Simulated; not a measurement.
# HCl on HfO2 (111), part 2 of 3

The task, for HfO2: cut and relax a (111) slab, then find where and how strongly HCl adsorbs.

DFT PBE, scalar-relativistic, plane waves, PAW.

**4. HCl put at a top (O) site**

Contents of input.yaml:

```yaml
crystal:
  lattice:
    - [7.2091113508, 0.0, 0.0]
    - [-3.6045556754, 6.2432735685, 0.0]
    - [0.0, 0.0, 27.0177684619]
  atoms:
    - { symbol: O, position: [0.5, 0.5, 0.3146077742] }
    - { symbol: O, position: [0.5, 0.0, 0.3146077742] }
    - { symbol: O, position: [0.0, 0.5, 0.3146077742] }
    - { symbol: O, position: [0.0, 0.0, 0.3146077742] }
    - { symbol: Hf, position: [0.3333333333, 0.1666666667, 0.3418408467] }
    - { symbol: Hf, position: [0.3333333333, 0.6666666667, 0.3418408467] }
    - { symbol: Hf, position: [0.8333333333, 0.1666666667, 0.3418408467] }
    - { symbol: Hf, position: [0.8333333333, 0.6666666667, 0.3418408467] }
    - { symbol: O, position: [0.6666666667, 0.3333333333, 0.3690739191] }
    - { symbol: O, position: [0.6666666667, 0.8333333333, 0.3690739191] }
    - { symbol: O, position: [0.1666666667, 0.3333333333, 0.3690739191] }
    - { symbol: O, position: [0.1666666667, 0.8333333333, 0.3690739191] }
    - { symbol: O, position: [0.8333333333, 0.6666666667, 0.423540064] }
    - { symbol: O, position: [0.8333333333, 0.1666666667, 0.423540064] }
    - { symbol: O, position: [0.3333333333, 0.6666666667, 0.423540064] }
    - { symbol: O, position: [0.3333333333, 0.1666666667, 0.423540064] }
    - { symbol: Hf, position: [0.6666666667, 0.3333333333, 0.4503722957] }
    - { symbol: Hf, position: [0.6666666667, 0.8333333333, 0.4503722957] }
    - { symbol: Hf, position: [0.1666666667, 0.3333333333, 0.4503722957] }
    - { symbol: Hf, position: [0.1666666667, 0.8333333333, 0.4503722957] }
    - { symbol: O, position: [0.0, 0.5, 0.4779141372] }
    - { symbol: O, position: [0.0, 0.0, 0.4779141372] }
    - { symbol: O, position: [0.5, 0.5, 0.4779141372] }
    - { symbol: O, position: [0.5, 0.0, 0.4779141372] }
    - { symbol: O, position: [0.1666666667, 0.8333333333, 0.5303228142] }
    - { symbol: O, position: [0.1666666667, 0.3333333333, 0.5303228142] }
    - { symbol: O, position: [0.6666666667, 0.8333333333, 0.5303228142] }
    - { symbol: O, position: [0.6666666667, 0.3333333333, 0.5303228142] }
    - { symbol: Hf, position: [0.0, 0.5, 0.5575031106] }
    - { symbol: Hf, position: [0.0, 0.0, 0.5575031106] }
    - { symbol: Hf, position: [0.5, 0.5, 0.5575031106] }
    - { symbol: Hf, position: [0.5, 0.0, 0.5575031106] }
    - { symbol: O, position: [0.3333333333, 0.6666666667, 0.5867634977] }
    - { symbol: O, position: [0.3333333333, 0.1666666667, 0.5867634977] }
    - { symbol: O, position: [0.8333333333, 0.6666666667, 0.5867634977] }
    - { symbol: O, position: [0.8333333333, 0.1666666667, 0.5867634977] }
    - { symbol: Cl, position: [0.8333333333, 0.1666666667, 0.6748536745] }
    - { symbol: H, position: [1.0073187403, 0.2777196145, 0.6992820428] }
basis:
  ecutwfc: 420
kpoints:
  mp_grid: { grid: [6, 6, 1] }
hamiltonian:
  xc: pbe
scf:
  occupations: { method: gaussian, width: 0.05 }
output:
  forces: true
  eigenvalues: true
  write_density: true
  write_potential: true
  elf: true
  volumetric_format: npy
relax:
  adjacent_minimum: "off"
  f_tol: 0.03
  max_steps: 70
  constraints: [{ sites: [0, 1, 2, 3, 4, 5, 6, 7, 8, 9, 10, 11, 12, 13, 14, 15] }]
efield:
  axis: 3
  dipole_correction: true
  ramp_width: 0.04
```

The run is started by

```sh
$ dft run input.yaml --threads 8 --pin off --max-ram 20480MiB --backend cpu --events-out ev --progress --plain --runs-dir out
```

The program printed:

```text
Warning: RAYON_NUM_THREADS=8 ignored (pool sized by the plan → 8); use --threads N
Engine: dft, aarch64-unknown-linux-gnu
Pseudopotentials: kind: paw
Pseudopotential: O, paw, valence charge 6, recommended cutoff 420 eV (normal), O.paw
Pseudopotential: Hf, paw, valence charge 26, recommended cutoff 420 eV (normal), Hf.paw
Pseudopotential: Cl, paw, valence charge 7, recommended cutoff 420 eV (normal), Cl.paw
Pseudopotential: H, paw, valence charge 1, recommended cutoff 420 eV (normal), H.paw
Functional definition: PBE
  parameter kappa = 0.804
  parameter beta = 0.06672455060314922
  exchange = pbe_x(kappa = kappa, mu = beta*pi^2/3)
  correlation = pbe_c(beta = beta)
Crystal: 38 atoms, lattice volume = 1216.028 Å³
Basis set: ecut = 420 eV, 23611 PW (Γ), exchange–correlation on 100×100×384 points (8 copies of the dense FFT grid, shifted against one another)
Bands: 279, of which v1, the nominal top of the filled ones, is band 232 counted from 1 (231 counted from 0)
Symmetry: 1 space group operations
Space group: P1 (ITA 1), of the structure as read, at distance tolerance 1.1e-4 Å
k-points: 20 of 36 (time reversal used)
Non-local potential: O, projectors of the file, l = 0: 2, l = 1: 2, l = 2: 1
Non-local potential: Hf, projectors of the file, l = 0: 3, l = 1: 2, l = 2: 2, l = 3: 3
Non-local potential: Cl, projectors of the file, l = 0: 2, l = 1: 2, l = 2: 2
Non-local potential: H, projectors of the file, l = 0: 2, l = 1: 1
PAW form: soft (Blöchl's): semilocal exchange-correlation on the pseudo side does not see the compensation charge
PAW one-centre angular grid: O, 110 points (default); XC on 64 Gauss nodes
PAW one-centre angular grid: Hf, 590 points (default); XC on 64 Gauss nodes
PAW one-centre angular grid: Cl, 110 points (default); XC on 64 Gauss nodes
PAW one-centre angular grid: H, 110 points (default); XC on 64 Gauss nodes
Initial density: superposition of atomic densities (neutral atoms: chi_scale 0, normalization atom), corrected by the library's trained network
Initial wavefunctions: pseudopotential atomic-orbital guess
Functional: x = pbe(κ = 0.804, μ = 0.2195149727645171), c = pbe(β = 0.06672455060314922)
SCF iter   1: F=—  HF=-203427.351281 eV  |F-HF|=—  |Δ(HF+E_count)|=         —  Δρ=2.67e-3  dr2=9.57e-2  ethr=1.77e-3  p=-0.142 e·Å  D=-2.11e-2 V/Å  ΔV_dip=0.57 eV  dr2_dipole=3.45e-8  V_vac-E_F(+/−)=4.54/3.96 eV  ⟨swp⟩=7.5  Hψ=22327  notcnv=0  defer=90
efield: sawtooth ramp at fractional position 0.9869 (placed from the atoms, in the widest stretch of the axis that holds none; the zero of the levels goes with the place), width 0.0400; the density the first Hamiltonian is built on has a dipole p = -0.142 e·Å; the dipole correction subtracts the counter field D = -2.11e-2 V/Å, which shifts the + side's vacuum level by +0.57 eV against the − side's; the planar-averaged density in the ramp window peaks in size at 1.4e-5 e/Å³
preconditioner: auto → Resta (q_TF=auto, 2.324 Å⁻¹)  ε∞=2.6  [insulator: Δε(μ)=3.498 eV  Ē_g=17.428 eV  σ=0.050 eV  W_gap=1.00  n_scr=264 (ndim 8)  ℏωp=22.3 eV  f_vac=0.622  D(μ)=0.00/eV (n_scr^D=0)  ε∞_Penn≈2.6  vacuum switching on, ρ_ref=2.2e-2 e/Å³]
SCF iter   2: F=—  HF=-203427.355039 eV  |F-HF|=—  |Δ(HF+E_count)|=   3.76e-3  Δρ=1.62e-3  dr2=2.25e-2  ethr=2.06e-5  p=-0.117 e·Å  D=-1.74e-2 V/Å  ΔV_dip=0.47 eV  dr2_dipole=1.92e-4  V_vac-E_F(+/−)=4.39/3.93 eV  ⟨swp⟩=3.0  Hψ=11406  notcnv=0  defer=765
SCF iter   3: F=—  HF=-203427.354716 eV  |F-HF|=—  |Δ(HF+E_count)|=   3.24e-4  Δρ=6.15e-4  dr2=4.66e-3  ethr=4.85e-6  p=-0.103 e·Å  D=-1.53e-2 V/Å  ΔV_dip=0.41 eV  dr2_dipole=3.44e-6  V_vac-E_F(+/−)=4.36/3.95 eV  ⟨swp⟩=2.2  Hψ=8293  notcnv=0  defer=765
SCF iter   4: F=—  HF=-203427.356042 eV  |F-HF|=—  |Δ(HF+E_count)|=   1.33e-3  Δρ=3.22e-4  dr2=1.12e-3  ethr=1.00e-6  p=-0.093 e·Å  D=-1.39e-2 V/Å  ΔV_dip=0.37 eV  dr2_dipole=7.75e-7  V_vac-E_F(+/−)=4.32/3.95 eV  ⟨swp⟩=3.0  Hψ=8563  notcnv=0  defer=765
SCF iter   5: F=—  HF=-203427.356308 eV  |F-HF|=—  |Δ(HF+E_count)|=   2.66e-4  Δρ=9.82e-5  dr2=1.08e-4  ethr=2.41e-7  p=-0.088 e·Å  D=-1.32e-2 V/Å  ΔV_dip=0.36 eV  dr2_dipole=8.47e-9  V_vac-E_F(+/−)=4.30/3.95 eV  ⟨swp⟩=3.0  Hψ=8664  notcnv=0  defer=765
SCF iter   6: F=-203427.356353 eV  HF=-203427.356342 eV  |F-HF|=1.13e-5  |Δ(HF+E_count)|=   3.31e-5  Δρ=3.43e-5  dr2=1.29e-5  ethr=4.85e-9  p=-0.088 e·Å  D=-1.31e-2 V/Å  ΔV_dip=0.35 eV  dr2_dipole=4.99e-9  V_vac-E_F(+/−)=4.30/3.94 eV  ⟨swp⟩=21.8  Hψ=69620  notcnv=0
SCF 1 converged in 6 iterations: F = -203427.356353 eV  dr2 = 1.29e-5
  Residual-converged pass: ⟨swp⟩=1.0  Hψ=5660  notcnv=0  max |occ|·‖R‖ = 7.1e-9 eV (tolerance 1.0e-8 eV)  dr2=1.29e-5  dr2_onsite=6.73e-7  max |Δocc| = 0.0e0
relax step   1: F+E_penalty+E_count = -203427.35635285 eV  Δ(F+E_penalty+E_count) = +0.000e0 eV  max|allowed force component| = 2.170e0 eV/Å  Δτ_max = 0.0000 Å  (6 SCF iters, dr2 threshold 2.25e-5 eV, accepted)
[... from here on, the SCF cycles and remarks between the steps are left out, and one step in 2 is shown ...]
relax step   2: F+E_penalty+E_count = -203427.79609786 eV  Δ(F+E_penalty+E_count) = -4.397e-1 eV  max|allowed force component| = 6.578e-1 eV/Å  Δτ_max = 0.1945 Å  (5 SCF iters, dr2 threshold 1.00e-4 eV, accepted)
relax step   4: F+E_penalty+E_count = -203428.01910999 eV  Δ(F+E_penalty+E_count) = -8.854e-2 eV  max|allowed force component| = 3.136e-1 eV/Å  Δτ_max = 0.2000 Å  (6 SCF iters, dr2 threshold 1.48e-5 eV, accepted)
relax step   6: F+E_penalty+E_count = -203428.09594872 eV  Δ(F+E_penalty+E_count) = -2.668e-2 eV  max|allowed force component| = 1.091e-1 eV/Å  Δτ_max = 0.2000 Å  (6 SCF iters, dr2 threshold 6.60e-6 eV, accepted)
relax step   8: F+E_penalty+E_count = -203428.11857831 eV  Δ(F+E_penalty+E_count) = -7.433e-3 eV  max|allowed force component| = 2.758e-2 eV/Å  Δτ_max = 0.2000 Å  (8 SCF iters, accepted)
relax step  10: F+E_penalty+E_count = -203428.12164168 eV  Δ(F+E_penalty+E_count) = -1.057e-3 eV  max|allowed force component| = 1.233e-1 eV/Å  Δτ_max = 0.0447 Å  (5 SCF iters, dr2 threshold 1.07e-5 eV, accepted)
relax step  12: F+E_penalty+E_count = -203428.12257268 eV  Δ(F+E_penalty+E_count) = -5.195e-7 eV  max|allowed force component| = 1.553e-2 eV/Å  Δτ_max = 0.0000 Å  (4 SCF iters, accepted)
relax step  14: F+E_penalty+E_count = -203428.12426311 eV  Δ(F+E_penalty+E_count) = -1.191e-3 eV  max|allowed force component| = 8.179e-2 eV/Å  Δτ_max = 0.1988 Å  (8 SCF iters, accepted)
relax step  16: F+E_penalty+E_count = -203428.12542981 eV  Δ(F+E_penalty+E_count) = -8.761e-4 eV  max|allowed force component| = 7.851e-2 eV/Å  Δτ_max = 0.0308 Å  (4 SCF iters, dr2 threshold 3.69e-5 eV, accepted)
relax step  18: F+E_penalty+E_count = -203428.12671756 eV  Δ(F+E_penalty+E_count) = -6.042e-8 eV  max|allowed force component| = 2.617e-2 eV/Å  Δτ_max = 0.0000 Å  (3 SCF iters, accepted)
WARN: The output density's exchange-correlation potential varies sharply where the density is thin. Do not read a vacuum level from v_tot or v_xc, or from such a field of the output density. On a cell that repeats whose density bears no net charge and no dipole along the vacuum's axis use v_es (v_loc + v_h of the components); under efield.dipole_correction with no amplitude use v_es + v_field, which holds any external_charges[].barrier, or the levels of the report's work_function block, which leave it out; under a non-zero efield.amplitude the vacuum is tilted and has no level; on a cell that repeats and bears such a dipole with no correction it is tilted too, and efield.dipole_correction with no amplitude gives each side of its ramp a level where efield: is served; in a cell that repeats whose density bears a net charge (total_charge, or a fill off its count) it is curved and has none; of a slab under crystal.periodic whose density bears no net charge use v_es, which has a level on each side, short of where the two are joined; of another it falls or rises all the way out and has none; of a slab beside external_charges read slab_vacuum_level instead, which it has where they leave it neutral. The grid or the basis barely resolves most such structure, and the values can differ between equally converged runs; as a rule a tighter scf.convergence.dr2_threshold does not remove it. Where the density itself ripples (under the LDA too) a higher basis.ecutwfc lessens it. The files hold the spikes' plane waves up to the density's cutoff. Files: v_tot_of_output_density and the like, and their columns of v_z.tsv (output.write_potential); v_xc_of_output_density and the like, and their columns of v_comp_z.tsv (output.write_potential_components). Measured: with its Gaussian average of σ = 0.25 Å subtracted twice, the exchange-correlation potential is over 0.1 eV at 6032 of the grid points where the equally averaged density (valence and model cores) is under 1e-3 e/Å³, and 1.37 eV at the most among them, at an averaged density of 1.1e-4 e/Å³. The input density's (outcome.potential() and, of a run that writes arrays, v_tot and v_xc) is over 0.1 eV, so measured, at 5645 points of its own thin density, 1.37 eV at the most. See output.write_potential in the manual, Limitations
SCF converged after 3 iterations
Free energy (F): -203428.126718 eV
Harris-Foulkes:  -203428.126718 eV  (|F-HF|=6.98e-9)
Internal energy: -203428.126718 eV  (E = F + TS)
E sigma→0 (E₀):  -203428.126718 eV
Fermi energy:    2.871654 eV
Dipole field:    D = -0.022232 V/Å  (p = -0.149405 e·Å, saw-weighted, corrected)
Work function:   Φ+ = 4.8589 eV   Φ− = 4.2582 eV
Levels:          The Fermi level and band energies are counted from a zero that moves with the ramp; work functions are not
--- Per-component energies (eV) ---
  E_band       = -6254.011916
  E_kinetic    = 9381.265997
  E_local      = -946320.464266  (includes V_loc(G=0)·N_el)
  E_nonlocal   = -13743.426206
  E_hartree    = 466864.163923
  E_xc         = -5471.939510
  E_vxc        = -5567.726796  (∫ρ·V_xc dr)
  E_paw        = -87561.647650  (= ΣΔE_a)
  E_vpaw       = 16282.436005  (= ΣTr[D̂ρ^β])
  E_aug_tail   = 0.058466  (compensation charges beyond the density's cutoff)
  E_efield     = 0.001661  (sawtooth field / dipole correction)
  E_vefield    = -14.487611  (∫n·V_field dr)
  E_ewald      = 373423.860869
  E_smearing   = -0.000000  (= −TS)
  E_closure    = -0.000000  (closes the sum)
  Σ components = -203428.126718   (vs F -203428.126718, Δ=0.00e0)
--- Forces (eV/Å), atoms counted from 1 ---
  atom   1  O     -0.00076982     0.00020544    -0.58778934
  atom   2  O     -0.00111367    -0.00135076    -0.58703578
  atom   3  O      0.00073921     0.00146310    -0.58631900
  atom   4  O      0.00107486    -0.00048109    -0.58572453
  atom   5  Hf     0.00147935     0.00447236     0.89188929
  atom   6  Hf     0.00345974    -0.00167612     0.88596774
  atom   7  Hf    -0.00144522     0.00051967     0.89765415
  atom   8  Hf    -0.00346331    -0.00336233     0.89483678
  atom   9  O     -0.00405022    -0.00059441     0.20013134
  atom  10  O     -0.00491942    -0.00498225     0.18838937
  atom  11  O      0.00391506     0.00495995     0.17224027
  atom  12  O      0.00478199    -0.00034812     0.16069325
  atom  13  O      0.06006979     0.05487132    -0.49951158
  atom  14  O      0.04878883     0.00595675    -0.53117343
  atom  15  O     -0.06123551    -0.00141570    -0.43656134
  atom  16  O     -0.04908217    -0.06523708    -0.46138402
  atom  17  Hf    -0.00078739     0.00292473    -0.00599505
  atom  18  Hf     0.00313657    -0.00203583    -0.00595229
  atom  19  Hf    -0.00003804    -0.00050888    -0.00216048
  atom  20  Hf    -0.00354709    -0.00103055    -0.00873894
  atom  21  O      0.00038844     0.00565344     0.00200453
  atom  22  O      0.00553189    -0.00232896     0.00096720
  atom  23  O      0.00026960    -0.00001432     0.01338354
  atom  24  O     -0.00563681    -0.00279531     0.00585809
  atom  25  O      0.00278609     0.00222113     0.00594359
  atom  26  O      0.00347102     0.00419978     0.00456654
  atom  27  O     -0.00298464    -0.00345826     0.00872405
  atom  28  O     -0.00435622    -0.00080192     0.00937545
  atom  29  Hf     0.00911811    -0.02106101    -0.01205852
  atom  30  Hf    -0.01119762     0.01429325    -0.00992724
  atom  31  Hf    -0.00692535    -0.00424722    -0.02616918
  atom  32  Hf     0.01171004     0.00693691    -0.01378383
  atom  33  O     -0.00088351     0.00622473     0.00676385
  atom  34  O      0.00682892    -0.00306230     0.00292187
  atom  35  O     -0.00043364    -0.00039085     0.00673122
  atom  36  O     -0.00722439    -0.00129846     0.01005156
  atom  37  Cl     0.01857236     0.01185328    -0.00993478
  atom  38  H     -0.01605218    -0.00430539     0.00112414
  max |Σ_I F_I| component: 3.13e-5 eV/Å
--- Band table (eV; the first three rows and the last of 20) ---
[... 4 lines left out ...]
--- Relaxed structure (18 steps of the walk, 18 accepted, 0 SCFs on fresh bases) ---
  F+E_penalty+E_count = -203428.12671756 eV   max|allowed force component| = 2.617e-2 eV/Å
  atoms:
    - { symbol: O, position: [0.5, 0.5, 0.31460777419999997] }
    - { symbol: O, position: [0.5, 0.0, 0.31460777419999997] }
    - { symbol: O, position: [0.0, 0.5, 0.31460777419999997] }
    - { symbol: O, position: [0.0, 0.0, 0.31460777419999997] }
    - { symbol: Hf, position: [0.3333333332999999, 0.1666666667, 0.3418408467] }
    - { symbol: Hf, position: [0.3333333333, 0.6666666667, 0.3418408467] }
    - { symbol: Hf, position: [0.8333333333000001, 0.1666666667, 0.3418408467] }
    - { symbol: Hf, position: [0.8333333333000001, 0.6666666667, 0.3418408467] }
    - { symbol: O, position: [0.6666666666999999, 0.3333333333, 0.3690739190999999] }
    - { symbol: O, position: [0.6666666666999999, 0.8333333332999999, 0.3690739190999999] }
    - { symbol: O, position: [0.1666666667, 0.3333333333, 0.3690739190999999] }
    - { symbol: O, position: [0.1666666666999999, 0.8333333332999999, 0.3690739190999999] }
    - { symbol: O, position: [0.8333333333000001, 0.6666666667, 0.42354006399999994] }
    - { symbol: O, position: [0.8333333333000001, 0.1666666667, 0.42354006399999994] }
    - { symbol: O, position: [0.3333333333, 0.6666666667, 0.42354006399999994] }
    - { symbol: O, position: [0.3333333332999999, 0.1666666667, 0.42354006399999994] }
    - { symbol: Hf, position: [0.6667922343528265, 0.33330848478107694, 0.4504486714292504] }
    - { symbol: Hf, position: [0.666801967192144, 0.8334645726362193, 0.4504058692159002] }
    - { symbol: Hf, position: [0.16642834096699718, 0.3331846616613572, 0.4503654107687833] }
    - { symbol: Hf, position: [0.166546881452048, 0.8332764239322673, 0.450301467702907] }
    - { symbol: O, position: [-0.0012560306592981074, 0.49901073890919495, 0.47810437730215644] }
    - { symbol: O, position: [-0.0008711707636658601, -8.856033293814273e-5, 0.47823461269971845] }
    - { symbol: O, position: [0.5007187451526349, 0.5000290836674801, 0.47753836849889414] }
    - { symbol: O, position: [0.5012970303580204, 0.0009191463833644994, 0.4778211071634971] }
    - { symbol: O, position: [0.16840697013128142, 0.8334926477738058, 0.5299400172638172] }
    - { symbol: O, position: [0.16950075497012831, 0.3353762467124852, 0.5301773389295271] }
    - { symbol: O, position: [0.6636601134505583, 0.8308440494321149, 0.5304813061655695] }
    - { symbol: O, position: [0.6645831372821482, 0.33315598994929346, 0.5307308670879876] }
    - { symbol: Hf, position: [0.0008702386560154318, 0.5009397157807683, 0.5577713361124271] }
    - { symbol: Hf, position: [0.0006123146709377631, -3.632422649947736e-5, 0.557861112964444] }
    - { symbol: Hf, position: [0.49939344271682956, 0.49982414408288134, 0.557118672264338] }
    - { symbol: Hf, position: [0.4991123071510552, -0.0007116712711459608, 0.5574161478051188] }
    - { symbol: O, position: [0.33136594036184064, 0.6662848335858248, 0.587371066569239] }
    - { symbol: O, position: [0.33046705257211273, 0.16454122108778887, 0.5870963634527955] }
    - { symbol: O, position: [0.8360547057898184, 0.6686279631420023, 0.5865902553264549] }
    - { symbol: O, position: [0.8347904130516447, 0.16656373853403478, 0.5860597226065014] }
    - { symbol: Cl, position: [0.9688615256205526, 0.3081277933504419, 0.7341568977501831] }
    - { symbol: H, position: [1.1739096934159807, 0.40014701174720124, 0.7290566173452036] }
```

Run time: 1.7 h. Hardware: 8 threads of Arm Neoverse N1, shared host; peak memory 13 GiB.

Step by step:

```csv
step,energy from step 1 (eV/cell),largest force component (eV/Å)
1,0.0000,2.1699
2,-0.4397,0.6578
3,-0.5742,0.4014
4,-0.6628,0.3136
5,-0.7129,0.1596
6,-0.7396,0.1091
7,-0.7548,0.0521
8,-0.7622,0.0276
9,-0.7642,0.1951
10,-0.7653,0.1233
11,-0.7662,0.0156
12,-0.7662,0.0155
13,-0.7667,0.0262
14,-0.7679,0.0818
15,-0.7682,0.1920
16,-0.7691,0.0785
17,-0.7704,0.0260
18,-0.7704,0.0262
```

Step 1 is the start.

Read from this run: gap on the mesh 4.12 eV; ionisation potential 6.92 eV (top face), 6.32 eV (bottom face); electron affinity 2.80 eV (top face), 2.20 eV (bottom face); dipole along +c -0.149 e·Å per cell.

Density in a lattice plane of the grid's cell (edges 7.21 and 27.02 Å, at 0.166 of the third edge), which holds O and Hf and H.

Values in e/Å³, 12 rows by 6 columns:
```
0.00 0.00 0.00 0.00 0.00 0.00
0.00 0.00 0.00 0.00 0.00 0.00
0.00 0.01 0.22 0.12 0.00 0.00
0.00 0.00 0.01 0.01 0.00 0.00
0.23 0.23 0.07 0.23 0.23 0.06
0.13 0.13 0.87 0.14 0.13 0.90
0.18 0.18 1.38 0.18 0.18 1.41
0.27 0.28 0.38 0.27 0.28 0.38
0.00 0.00 0.00 0.00 0.00 0.00
0.00 0.00 0.00 0.00 0.00 0.00
0.00 0.00 0.00 0.00 0.00 0.00
0.00 0.00 0.00 0.00 0.00 0.00
```
Columns run along the first of these edges and rows up along the second, over one cell in 6 and 12 even steps from the bottom left corner. Atoms in the plane (fractional): O at (0.33, 0.37), O at (0.83, 0.37), Hf at (0.33, 0.45), Hf at (0.83, 0.45), O at (0.83, 0.53), O at (0.34, 0.53), H at (0.40, 0.73).

ELF in the same plane.

Values, 12 rows by 6 columns:
```
0.00 0.00 0.00 0.00 0.00 0.00
0.00 0.00 0.01 0.01 0.00 0.00
0.00 0.08 0.71 0.50 0.08 0.00
0.01 0.00 0.01 0.00 0.00 0.00
0.20 0.20 0.09 0.19 0.20 0.09
0.09 0.09 0.66 0.09 0.09 0.67
0.16 0.18 0.36 0.17 0.18 0.37
0.09 0.09 0.59 0.09 0.09 0.59
0.04 0.04 0.00 0.04 0.04 0.00
0.00 0.00 0.00 0.00 0.00 0.00
0.00 0.00 0.00 0.00 0.00 0.00
0.00 0.00 0.00 0.00 0.00 0.00
```
Columns run along the first of these edges and rows up along the second, over one cell in 6 and 12 even steps from the bottom left corner. Atoms in the plane (fractional): O at (0.33, 0.37), O at (0.83, 0.37), Hf at (0.33, 0.45), Hf at (0.83, 0.45), O at (0.83, 0.53), O at (0.34, 0.53), H at (0.40, 0.73).

Both are smooth fields of the valence electrons: close to the nuclei they are not physical.

The highest ELF values outside the cores: 1.00 at H; 0.92 beside Cl, off the lines to its neighbours, 0.8 Å from Cl; 0.84 in the shell around O, 0.6 Å from O.

(Continued in part 3 of 3.)
